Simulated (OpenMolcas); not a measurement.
# Re²⁺ among point charges: CASSCF and CASPT2 levels and susceptibility

How does a field of 4 point charges split the states of Re²⁺, and what χT follows?

Method: state-averaged CASSCF and CASPT2, spin-orbit coupling by RASSI with atomic mean-field integrals. Code: OpenMolcas 26.06.

## 1. Starting point

- Species: Re²⁺ (rhenium, Z = 75, 73 electrons)
- Basis: ANO-RCC-VDZP [7s6p4d2f1g], 68 functions
- Scalar Hamiltonian: DKH2, point nucleus
- Inactive shells: 1s 2s 2p 3s 3p 3d 4s 4p 4d 4f 5s 5p
- Active space: 5 electrons in 5 orbitals (5d)
- Some configurations of this space: 5d⁵
- Orbitals: optimised for each spin and parity, averaged over all roots

The outer shells:

5d5
```
5d [↑ ][↑ ][↑ ][↑ ][↑ ]
```

The ion sits among 4 point charges of -2.5 e arranged as a square (D4h), 2.26 Å from the ion.

Each step is its own input file, run in one work folder so that later steps find the files of earlier ones. Labels, J, g values, rates, χT and fits are worked out afterwards by a script from the matrices that RASSI stores. The input lists half of the charges; inversion (Group=XYZ) makes the rest.

## 2. GATEWAY and SEWARD: basis and integrals

Input file a.inp:

```
&GATEWAY
Coord
1

Re 0.0 0.0 0.0
Basis=ANO-RCC-VDZP
Group=XYZ
NoMove
AngMom=0.0 0.0 0.0
AMFI
XField
2 Angstrom 0
2.260000 0.000000 0.000000 -2.500000
0.000000 2.260000 0.000000 -2.500000
&SEWARD
```

Output:

```text
Basis set label: RE.ANO-RCC...7S6P4D2F1G.

      Electronic valence basis set:
      ------------------
      Associated Effective Charge  75.000000 au
      Associated Actual Charge     75.000000 au
      Nuclear Model: Point charge

      Shell  nPrim  nBasis  Cartesian Spherical Contaminant
         s      24       7        X
         p      21       6        X
         d      15       4                 X
         f      11       2                 X
         g       4       1                 X
                  Relativistic Douglas-Kroll-Hess integrals:
                    - DKH order of Hamiltonian: 2
                    - DKH order of Properties : 0
                  Atomic mean-field integrals
```

## 3. CASSCF: sextets of even parity, 1 root

Input file a.inp:

```
&RASSCF
FileOrb=start.orb
Symmetry=1
Spin=6
nActEl=5 0 0
Inactive=15 19
Ras2=5 0
CIRoot=1 1 1
SDav=1
CIMx=300
Iter=120 100
PrWF=0.3
OrbListing=Nothing
MaxOrb=0
>>> COPY $Project.JobIph JOB001
```

start.orb holds the contracted functions of the basis, ordered by shell, or the orbitals of the step before.

Output, shortened:

```text
[...]
      Number of active orbitals                  5
[...]
      Spin quantum number                      2.5
[...]
      Active orbitals                            5   0
[...]
      Number of CSFs                             1
      Number of root(s) required                 1
[...]
      Convergence after 11 iterations
[...]
      Natural orbitals and occupation numbers for root  1
      sym 1:   1.000000   1.000000   1.000000   1.000000   1.000000
::    RASSCF root number  1 Total energy: -16680.61094559
```

## 4. CASSCF: quartets of even parity, 24 roots

Input file a.inp:

```
&RASSCF
FileOrb=start.orb
Symmetry=1
Spin=4
nActEl=5 0 0
Inactive=15 19
Ras2=5 0
CIRoot=24 24 1
SDav=24
CIMx=300
Iter=120 100
PrWF=0.3
OrbListing=Nothing
MaxOrb=0
>>> COPY $Project.JobIph JOB002
```

Output, shortened:

```text
[...]
      Number of active orbitals                  5
[...]
      Spin quantum number                      1.5
[...]
      Active orbitals                            5   0
[...]
      Number of CSFs                            24
      Number of root(s) required                24
[...]
      Convergence after 10 iterations
[...]
      Natural orbitals and occupation numbers for root  1
      sym 1:   1.000000   1.000000   1.992761   1.000000   0.007239
      Natural orbitals and occupation numbers for root  2
      sym 1:   0.012628   1.000000   1.987372   1.000000   1.000000
      Natural orbitals and occupation numbers for root  3
      sym 1:   1.001281   1.805888   1.089818   0.998647   0.104365
::    RASSCF root number  1 Total energy: -16680.68870560
::    RASSCF root number  2 Total energy: -16680.64423804
::    RASSCF root number  3 Total energy: -16680.62188396
[...]
::    RASSCF root number 21 Total energy: -16680.33323619
::    RASSCF root number 22 Total energy: -16680.33323619
::    RASSCF root number 23 Total energy: -16680.27587905
::    RASSCF root number 24 Total energy: -16680.20714256
```

## 5. CASSCF: doublets of even parity, 75 roots

Input file a.inp:

```
&RASSCF
FileOrb=start.orb
Symmetry=1
Spin=2
nActEl=5 0 0
Inactive=15 19
Ras2=5 0
CIRoot=75 75 1
SDav=75
CIMx=300
Iter=120 100
PrWF=0.3
OrbListing=Nothing
MaxOrb=0
>>> COPY $Project.JobIph JOB003
```

Output, shortened:

```text
[...]
      Number of active orbitals                  5
[...]
      Spin quantum number                      0.5
[...]
      Active orbitals                            5   0
[...]
      Number of CSFs                            75
      Number of root(s) required                75
[...]
      Convergence after  9 iterations
[...]
      Natural orbitals and occupation numbers for root  1
      sym 1:   0.180986   0.996841   1.968904   1.803763   0.049506
      Natural orbitals and occupation numbers for root  2
      sym 1:   0.180986   1.803763   1.968904   0.996841   0.049506
      Natural orbitals and occupation numbers for root  3
      sym 1:   1.890002   1.091463   0.899223   1.091463   0.027848
::    RASSCF root number  1 Total energy: -16680.63607309
::    RASSCF root number  2 Total energy: -16680.63607309
::    RASSCF root number  3 Total energy: -16680.62752097
[...]
::    RASSCF root number 27 Total energy: -16680.49847688
::    RASSCF root number 28 Total energy: -16680.49847688
::    RASSCF root number 29 Total energy: -16680.48729574
::    RASSCF root number 30 Total energy: -16680.48356396
```

## 6. State interaction with spin-orbit coupling

Input file a.inp:

```
&RASSI
NrOfJobIphs=3 1 24 75
1
1 2 3 4 5 6 7 8 9 10 11 12 13 14 15 16 17 18 19 20 21 22 23 24
1 2 3 4 5 6 7 8 9 10 11 12 13 14 15 16 17 18 19 20 21 22 23 24 25 26 27
28 29 30 31 32 33 34 35 36 37 38 39 40 41 42 43 44 45 46 47 48 49 50 51
52 53 54 55 56 57 58 59 60 61 62 63 64 65 66 67 68 69 70 71 72 73 74 75
IphNames
JOB001
JOB002
JOB003
EJob
SpinOrbit
DIPRint=1.0
SOCoupling=1000.0
Subsets=2
Property=9
'ANGMOM' 1 'ANGMOM' 2 'ANGMOM' 3 'MLTPL  1' 1 'MLTPL  1' 2 'MLTPL  1' 3
'AMFI' 1 'AMFI' 2 'AMFI' 3
SOProperty=3
'ANGMOM' 1 'ANGMOM' 2 'ANGMOM' 3
```

Output:

```text
SPIN-FREE ENERGIES:
  (Shifted by EMIN (a.u.) =     -16680.6887055959)

 SF State       Relative EMIN(au)   Rel lowest level(eV)    D:o, cm**(-1)      L_eff

     2             0.0000000000        0.0000000000              0.0000         2.8
     3             0.0444675580        1.2100238970           9759.5009         2.8
    26             0.0526325106        1.4322035738          11551.5009         3.4
    27             0.0526325106        1.4322035738          11551.5009         3.4
    28             0.0611846221        1.6649183839          13428.4724         3.5
    29             0.0634222492        1.7258073185          13919.5748         3.7
    30             0.0634580245        1.7267808144          13927.4265         4.0
     4             0.0668216322        1.8183092427          14665.6531         2.6
     5             0.0668216322        1.8183092427          14665.6531         2.6
     1             0.0777600078        2.1159576073          17066.3491         0.0
    31             0.0858116886        2.3350550024          18833.4887         3.5
    32             0.0923889275        2.5140307921          20277.0258         3.1
     6             0.0975763459        2.6551876363          21415.5325         2.8
     7             0.0975763459        2.6551876363          21415.5325         2.8
    33             0.0978844575        2.6635717810          21483.1552         3.0
    34             0.0978844575        2.6635717810          21483.1552         3.0
    35             0.1127916899        3.0692182394          24754.9146         3.5
    36             0.1153943897        3.1400413097          25326.1411         4.2
    37             0.1181507444        3.2150455407          25931.0911         4.3
     8             0.1191087759        3.2411149067          26141.3547         3.1
    38             0.1216334056        3.3098135794          26695.4468         4.5
    39             0.1216334056        3.3098135794          26695.4468         4.5
    10             0.1248315347        3.3968391076          27397.3551         3.1
     9             0.1248315347        3.3968391076          27397.3551         3.1
    40             0.1288560383        3.5063514280          28280.6315         3.9
    41             0.1288560383        3.5063514280          28280.6315         3.9
    42             0.1416862832        3.8554801779          31096.5448         3.9
    11             0.1504234787        4.0932313807          33014.1375         2.2
    43             0.1520061952        4.1362992896          33361.5037         4.0
    44             0.1520061964        4.1362993230          33361.5039         4.0
    45             0.1618336185        4.4037171000          35518.3738         3.9
    46             0.1618336191        4.4037171167          35518.3739         3.9
    12             0.1636180470        4.4522738727          35910.0105         4.0
    47             0.1685969864        4.5877577161          37002.7614         3.6
    48             0.1685969873        4.5877577403          37002.7616         3.6
    49             0.1784306527        4.8553454087          39161.0017         4.3
    50             0.1813353584        4.9343864783          39798.5109         4.6
    51             0.1845148911        5.0209059696          40496.3377         4.3
    52             0.1902287168        5.1763870880          41750.3775         4.3
    53             0.1902287176        5.1763871094          41750.3777         4.3
Eigenvalues of complex Hamiltonian:
   -----------------------------------
  (Shifted by EMIN (a.u.) =     -16680.6887055959)

 SO State       Relative EMIN(au)   Rel lowest level(eV)    D:o, cm**(-1)     J-value

     1            -0.0108176347        0.0000000000              0.0000         2.4
     2            -0.0108176347        0.0000000000              0.0000         2.4
     3            -0.0070381624        0.1028446792            829.4983         2.7
     4            -0.0070381624        0.1028446792            829.4983         2.7
     5             0.0303675953        1.1207072010           9039.1132         3.1
     6             0.0303675953        1.1207072010           9039.1132         3.1
     7             0.0357477110        1.2671076077          10219.9121         2.3
     8             0.0357477110        1.2671076077          10219.9121         2.3
     9             0.0441249868        1.4950648953          12058.5116         2.7
    10             0.0441249868        1.4950648953          12058.5116         2.7
    11             0.0450612522        1.5205419753          12263.9981         2.9
    12             0.0450612522        1.5205419753          12263.9981         2.9
    13             0.0495249012        1.6420040508          13243.6558         2.5
    14             0.0495249012        1.6420040508          13243.6558         2.5
    15             0.0548712982        1.7874869245          14417.0543         2.5
    16             0.0548712982        1.7874869245          14417.0543         2.5
    17             0.0553029444        1.7992326159          14511.7897         2.4
    18             0.0553029444        1.7992326159          14511.7897         2.4
    19             0.0578948803        1.8697627864          15080.6539         1.9
    20             0.0578948803        1.8697627864          15080.6539         1.9
    21             0.0601908912        1.9322404244          15584.5700         2.4
    22             0.0601908912        1.9322404244          15584.5700         2.4
    23             0.0639163946        2.0336165357          16402.2235         3.0
    24             0.0639163946        2.0336165357          16402.2235         3.0
    25             0.0679703627        2.1439306278          17291.9667         2.9
    26             0.0679703627        2.1439306278          17291.9667         2.9
    27             0.0744708817        2.3208187608          18718.6657         2.4
    28             0.0744708817        2.3208187608          18718.6657         2.4
    29             0.0749151633        2.3329082810          18816.1742         2.5
    30             0.0749151633        2.3329082810          18816.1742         2.5
    31             0.0767956534        2.3840790238          19228.8941         1.8
    32             0.0767956534        2.3840790238          19228.8941         1.8
    33             0.0803585949        2.4810315998          20010.8694         2.7
    34             0.0803585949        2.4810315998          20010.8694         2.7
    35             0.0833525267        2.5625006341          20667.9615         2.5
    36             0.0833525267        2.5625006341          20667.9615         2.5
    37             0.0896998373        2.7352197535          22061.0351         2.7
    38             0.0896998373        2.7352197535          22061.0351         2.7
    39             0.0925033078        2.8115060728          22676.3258         2.9
    40             0.0925033078        2.8115060728          22676.3258         2.9
    41             0.0962959515        2.9147091656          23508.7148         2.5
Weights of the five most important spin-orbit-free states for each spin-orbit state.

 SO State  Total energy (au)           Spin-free states, spin, and weights
 -------------------------------------------------------------------------------------------------------
    1        -0.010818       2 1.5  0.8242    3 1.5  0.1007   26 0.5  0.0103   27 0.5  0.0103   33 0.5  0.0093
    2        -0.010818       2 1.5  0.8242    3 1.5  0.1007   26 0.5  0.0103   27 0.5  0.0103   33 0.5  0.0093
    3        -0.007038       2 1.5  0.9084   32 0.5  0.0247    3 1.5  0.0197    4 1.5  0.0082    5 1.5  0.0082
    4        -0.007038       2 1.5  0.9084   32 0.5  0.0247    3 1.5  0.0197    4 1.5  0.0082    5 1.5  0.0082
    5         0.030368       3 1.5  0.5536   29 0.5  0.2055   26 0.5  0.0860   27 0.5  0.0860    2 1.5  0.0340
    6         0.030368       3 1.5  0.5536   29 0.5  0.2055   26 0.5  0.0860   27 0.5  0.0860    2 1.5  0.0340
    7         0.035748      28 0.5  0.2438    5 1.5  0.1592    4 1.5  0.1592    2 1.5  0.0640    3 1.5  0.0518
    8         0.035748      28 0.5  0.2438    5 1.5  0.1592    4 1.5  0.1592    2 1.5  0.0640    3 1.5  0.0518
    9         0.044125       3 1.5  0.5236    5 1.5  0.0690    4 1.5  0.0690   26 0.5  0.0662   27 0.5  0.0662
   10         0.044125       3 1.5  0.5236    5 1.5  0.0690    4 1.5  0.0690   26 0.5  0.0662   27 0.5  0.0662
   11         0.045061      27 0.5  0.3077   26 0.5  0.3077    3 1.5  0.1600   32 0.5  0.0425    4 1.5  0.0322
   12         0.045061      27 0.5  0.3077   26 0.5  0.3077    3 1.5  0.1600   32 0.5  0.0425    4 1.5  0.0322
```

Time for these steps: 18 s (1 thread, shared host).

States without spin-orbit coupling:

| state | degeneracy | E (cm-1) | free-ion L (%) |
| --- | --- | --- | --- |
| 4B1 | 1 | 0 | F (47) |
| 4B2 | 1 | 9760 | F (47) |
| 2E | 2 | 11552 | G (34) |
| doublet | 1 | 13428 | G (41) |
| doublet | 1 | 13920 | G (48) |
| 2A2 | 1 | 13927 | G (48) |
| 4E | 2 | 14666 | D (30) |
| 6A1 | 1 | 17066 | S (100) |
| doublet | 1 | 18833 | G (42) |
| doublet | 1 | 20277 | D (38) |
| 4E | 2 | 21416 | F (49) |
| 2E | 2 | 21483 | F (47) |
| 2A2 | 1 | 24755 | G (36) |
| doublet | 1 | 25326 | H (42) |
| doublet | 1 | 25931 | G (44) |
| 4A2 | 1 | 26141 | G (60) |
| 2E | 2 | 26695 | H (30) |
| quartet | 2 | 27397 | F (65) |
| 2E | 2 | 28281 | H (37) |
| doublet | 1 | 31097 | H (35) |
| 4A1 | 1 | 33014 | D (82) |
| 2E | 2 | 33362 | G (38) |
| 2E | 2 | 35518 | H (28) |
| 4A1 | 1 | 35910 | G (99) |

With spin-orbit coupling:

| E (cm-1) | Degeneracy | Label | 2S+1 | g |
| --- | --- | --- | --- | --- |
| 0.0 | 2 | E1/2 | 4 | 0.15 0.15 3.30 |
| 829.5 | 2 | E3/2 | 4 | 0.71 3.86 3.86 |
| 9039 | 2 | E3/2 | 4 | 2.06 3.64 3.64 |
| 10220 | 2 | E1/2 | 4 | 1.43 1.88 1.88 |
| 12059 | 2 | E1/2 | 4 | 1.27 1.27 5.07 |
| 12264 | 2 | E3/2 | 2 | 0.55 0.55 2.58 |
| 13244 | 2 | E1/2 | 2 | 0.98 0.98 3.69 |
| 14417 | 2 | E1/2 | 2 | 0.61 0.61 1.38 |
| 14512 | 2 | E3/2 | 4 | 1.09 1.09 2.06 |
| 15081 | 2 | E3/2 | 4 | 0.98 0.98 4.81 |
| 15585 | 2 | E1/2 | 4 | 1.13 1.75 1.75 |
| 16402 | 2 | E1/2 | 2 | 1.90 1.90 2.69 |
| 17292 | 2 | E3/2 | 2 | 1.00 1.98 1.98 |
| 18719 | 2 | E3/2 | 4 | 0.19 0.68 0.68 |
| 18816 | 2 | E1/2 | 6 | 0.63 3.31 3.31 |
| 19229 | 2 | E3/2 | 6 | 0.88 0.88 5.70 |
| 20011 | 2 | E1/2 | 2 | 0.17 1.19 1.19 |
| 20668 | 2 | E3/2 | 2 | 1.05 1.23 1.23 |
| 22061 | 2 | E1/2 | 4 | 0.13 0.13 3.26 |
| 22676 | 2 | E1/2 | 2 | 1.24 1.24 1.71 |
| 23509 | 2 | E3/2 | 2 | 0.17 0.68 0.68 |
| 23648 | 2 | E1/2 | 2 | 1.03 1.03 1.63 |
| 24866 | 2 | E3/2 | 4 | 0.27 0.27 1.71 |
| 25898 | 2 | E1/2 | 4 | 1.30 1.30 2.40 |

The table of states holds 24 of 76 computed; the rest, higher up, is left out. Principal g values are given for doublets only; a zero marks a field direction without first-order Zeeman splitting.

Powder χT (cm³ K/mol): 0.34 at 2 K, 0.35 at 5 K, 0.35 at 10 K, 0.37 at 20 K, 0.41 at 50 K, 0.47 at 100 K, 0.54 at 150 K, 0.61 at 200 K, 0.67 at 250 K, 0.74 at 300 K.

Orbitals of the lowest block (energies include the constant potential of the surroundings):

```
shell     space  energy (hartree)  mean occupation  ⟨r²⟩ (bohr²)
   1s  inactive        -2641.2953            2.000      0.000416
   2s  inactive         -462.1980            2.000       0.00679
   2p  inactive         -404.8461            6.000       0.00563
   3s  inactive         -108.1069            2.000        0.0443
   3p  inactive          -90.7796            6.000        0.0450
   3d  inactive          -70.2758           10.000        0.0377
   4s  inactive          -22.5051            2.000         0.220
   4p  inactive          -16.6868            6.000         0.248
   4d  inactive           -9.0784           10.000         0.290
   4f  inactive           -0.6066           14.000         0.409
   5s  inactive           -2.0794            2.000          1.24
   5p  inactive           -0.4917            6.000          1.64
   5d      RAS2                              5.000          4.59
```

(Part 1 of 2 ends here.)

Of two timed runs behind this, the shorter needed 7.3 s of wall time and the longer 18 s, on one thread (processor not recorded).
